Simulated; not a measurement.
**Molecular dynamics of Na$_{3}$Zn$_{4}$S$_{6}$, charge -1**

input.yaml

```yaml
crystal:
  lattice:
    - [7.018963, 0.0, 0.0]
    - [0.0, 7.069572, 0.0]
    - [-3.313865, 0.0, 6.213627]
  atoms:
    - { symbol: Na, position: [0.07707381, 0.32675714, 0.8581092] }
    - { symbol: Na, position: [0.52040365, 0.0713541, 0.68656214] }
    - { symbol: Na, position: [0.73803728, 0.71874009, 0.04859719] }
    - { symbol: Zn, position: [0.79047371, 0.26891559, 1.04756548] }
    - { symbol: Zn, position: [0.25151438, 0.568734, 0.53813976] }
    - { symbol: Zn, position: [0.29322887, 0.86285037, 0.03836186] }
    - { symbol: Zn, position: [0.68358139, 0.3587765, 0.43628301] }
    - { symbol: S, position: [0.62676998, 0.44458245, 0.73575642] }
    - { symbol: S, position: [0.31927498, 0.80892662, 0.72059655] }
    - { symbol: S, position: [0.4333526, 0.64797755, 0.32322311] }
    - { symbol: S, position: [0.52538486, 0.14973837, 0.14080142] }
    - { symbol: S, position: [-0.07189785, 0.02622456, -0.10379273] }
    - { symbol: S, position: [-0.00790147, 0.33476401, 0.42268026] }
total_charge: -1
basis:
  ecutwfc: 420.0
kpoints:
  mp_grid: { grid: [2, 1, 2] }
hamiltonian:
  xc: pbesol
scf:
  occupations: { method: fermi_dirac, width: 0.05 }
  lower_state_search: "off"
md:
  timestep: 3.0
  n_steps: 400
  ensemble: nve
  temperature: 1560.0
  initial_velocities: maxwell_boltzmann
  seed: 563681
```

Run as:

```bash
$ dft run input.yaml --threads 1 --pin off --max-ram 3072MiB --backend cpu --events-out ev --progress --plain --runs-dir out
```

It goes on from the last frame of an earlier run, with new velocities.

Output, in part (step lines):

```
md step     0: t =     0.00 fs  T =  1560.0 K  F+E_penalty+E_count = -22864.31973457 eV  E_kin = 2.419747 eV  conserved = -22861.89998739 eV  (13 SCF iters)
md step     1: t =     3.00 fs  T =  1580.9 K  F+E_penalty+E_count = -22864.35361331 eV  E_kin = 2.452212 eV  conserved = -22861.90140138 eV  (9 SCF iters)
md step     2: t =     6.00 fs  T =  1583.0 K  F+E_penalty+E_count = -22864.35802596 eV  E_kin = 2.455475 eV  conserved = -22861.90255131 eV  (9 SCF iters)
md step     3: t =     9.00 fs  T =  1557.3 K  F+E_penalty+E_count = -22864.31844845 eV  E_kin = 2.415515 eV  conserved = -22861.90293337 eV  (9 SCF iters)
md step     4: t =    12.00 fs  T =  1502.0 K  F+E_penalty+E_count = -22864.23208667 eV  E_kin = 2.329833 eV  conserved = -22861.90225373 eV  (9 SCF iters)
md step     5: t =    15.00 fs  T =  1425.6 K  F+E_penalty+E_count = -22864.11191994 eV  E_kin = 2.211266 eV  conserved = -22861.90065425 eV  (5 SCF iters)
md step     6: t =    18.00 fs  T =  1344.6 K  F+E_penalty+E_count = -22863.98432530 eV  E_kin = 2.085627 eV  conserved = -22861.89869818 eV  (5 SCF iters)
md step     7: t =    21.00 fs  T =  1278.8 K  F+E_penalty+E_count = -22863.88059347 eV  E_kin = 1.983513 eV  conserved = -22861.89708097 eV  (4 SCF iters)
[... lines left out ...]
md step   399: t =  1197.00 fs  T =  1736.9 K  F+E_penalty+E_count = -22864.59462240 eV  E_kin = 2.694106 eV  conserved = -22861.90051685 eV  (5 SCF iters)
md step   400: t =  1200.00 fs  T =  1751.5 K  F+E_penalty+E_count = -22864.61746454 eV  E_kin = 2.716725 eV  conserved = -22861.90073967 eV  (9 SCF iters)
```

The steps, from the saved trajectory:

```json
{"time (fs)": "0.0", "T (K)": "1560", "potential energy less start (eV)": "0.000", "conserved less start (meV/atom)": "0.00"}
{"time (fs)": "39.0", "T (K)": "1594", "potential energy less start (eV)": "-0.053", "conserved less start (meV/atom)": "-0.01"}
{"time (fs)": "78.0", "T (K)": "1676", "potential energy less start (eV)": "-0.181", "conserved less start (meV/atom)": "-0.01"}
{"time (fs)": "117.0", "T (K)": "1397", "potential energy less start (eV)": "0.253", "conserved less start (meV/atom)": "0.05"}
{"time (fs)": "156.0", "T (K)": "1537", "potential energy less start (eV)": "0.037", "conserved less start (meV/atom)": "0.08"}
{"time (fs)": "195.0", "T (K)": "1749", "potential energy less start (eV)": "-0.295", "conserved less start (meV/atom)": "-0.12"}
{"time (fs)": "234.0", "T (K)": "1823", "potential energy less start (eV)": "-0.411", "conserved less start (meV/atom)": "-0.21"}
{"time (fs)": "273.0", "T (K)": "1708", "potential energy less start (eV)": "-0.234", "conserved less start (meV/atom)": "-0.28"}
{"time (fs)": "312.0", "T (K)": "1487", "potential energy less start (eV)": "0.115", "conserved less start (meV/atom)": "0.12"}
{"time (fs)": "351.0", "T (K)": "1265", "potential energy less start (eV)": "0.461", "conserved less start (meV/atom)": "0.21"}
{"time (fs)": "390.0", "T (K)": "1238", "potential energy less start (eV)": "0.501", "conserved less start (meV/atom)": "0.18"}
{"time (fs)": "429.0", "T (K)": "1995", "potential energy less start (eV)": "-0.674", "conserved less start (meV/atom)": "0.02"}
{"time (fs)": "468.0", "T (K)": "1671", "potential energy less start (eV)": "-0.170", "conserved less start (meV/atom)": "0.17"}
{"time (fs)": "507.0", "T (K)": "1729", "potential energy less start (eV)": "-0.262", "conserved less start (meV/atom)": "-0.05"}
{"time (fs)": "546.0", "T (K)": "1448", "potential energy less start (eV)": "0.173", "conserved less start (meV/atom)": "-0.04"}
{"time (fs)": "585.0", "T (K)": "1582", "potential energy less start (eV)": "-0.034", "conserved less start (meV/atom)": "-0.04"}
{"time (fs)": "624.0", "T (K)": "1639", "potential energy less start (eV)": "-0.122", "conserved less start (meV/atom)": "0.05"}
{"time (fs)": "663.0", "T (K)": "1436", "potential energy less start (eV)": "0.195", "conserved less start (meV/atom)": "0.16"}
{"time (fs)": "702.0", "T (K)": "1956", "potential energy less start (eV)": "-0.615", "conserved less start (meV/atom)": "-0.09"}
{"time (fs)": "741.0", "T (K)": "1381", "potential energy less start (eV)": "0.277", "conserved less start (meV/atom)": "-0.03"}
{"time (fs)": "780.0", "T (K)": "1461", "potential energy less start (eV)": "0.154", "conserved less start (meV/atom)": "0.10"}
{"time (fs)": "819.0", "T (K)": "1470", "potential energy less start (eV)": "0.140", "conserved less start (meV/atom)": "0.05"}
{"time (fs)": "858.0", "T (K)": "1678", "potential energy less start (eV)": "-0.180", "conserved less start (meV/atom)": "0.26"}
{"time (fs)": "897.0", "T (K)": "1587", "potential energy less start (eV)": "-0.042", "conserved less start (meV/atom)": "-0.09"}
{"time (fs)": "936.0", "T (K)": "1612", "potential energy less start (eV)": "-0.083", "conserved less start (meV/atom)": "-0.17"}
{"time (fs)": "975.0", "T (K)": "1584", "potential energy less start (eV)": "-0.035", "conserved less start (meV/atom)": "0.12"}
{"time (fs)": "1014.0", "T (K)": "1543", "potential energy less start (eV)": "0.024", "conserved less start (meV/atom)": "-0.19"}
{"time (fs)": "1053.0", "T (K)": "1078", "potential energy less start (eV)": "0.755", "conserved less start (meV/atom)": "0.50"}
{"time (fs)": "1092.0", "T (K)": "1909", "potential energy less start (eV)": "-0.540", "conserved less start (meV/atom)": "0.07"}
{"time (fs)": "1131.0", "T (K)": "1605", "potential energy less start (eV)": "-0.069", "conserved less start (meV/atom)": "0.03"}
{"time (fs)": "1170.0", "T (K)": "1382", "potential energy less start (eV)": "0.279", "conserved less start (meV/atom)": "0.23"}
```

All steps were run. The conserved energy stayed within 0.69 meV per atom of its start (net change -0.058 meV per atom), so the integration is sound. A run of 1.2 ps of so small a system gives no equilibrium averages. Limits of this set-up: coarse k mesh, charged cell in a uniform background, uncorrected.

Mean squared displacements from the first frame to the last, about the centre of mass: Na 1.36 Å², Zn 0.39 Å², S 0.86 Å².

Last frame:

```xyz
13
Lattice="7.0190 0.0000 0.0000 0.0000 7.0696 0.0000 -3.3139 0.0000 6.2136" Properties=species:S:1:pos:R:3
Na -0.796 1.467 5.255
Na 2.235 0.170 4.321
Na 4.595 4.806 0.270
Zn 2.146 2.148 6.848
Zn -0.114 4.788 2.697
Zn 2.070 5.946 0.423
Zn 2.941 2.780 2.454
S 1.717 2.742 4.508
S -0.237 6.102 4.534
S 1.244 3.750 1.242
S 3.655 0.721 1.356
S -0.087 -0.558 0.492
S -1.684 3.087 2.598
```

Run time: 12 min on 1 thread of Intel(R) Xeon(R) 6975P-C (Granite Rapids), on a shared host, peak memory 0.66 GiB.
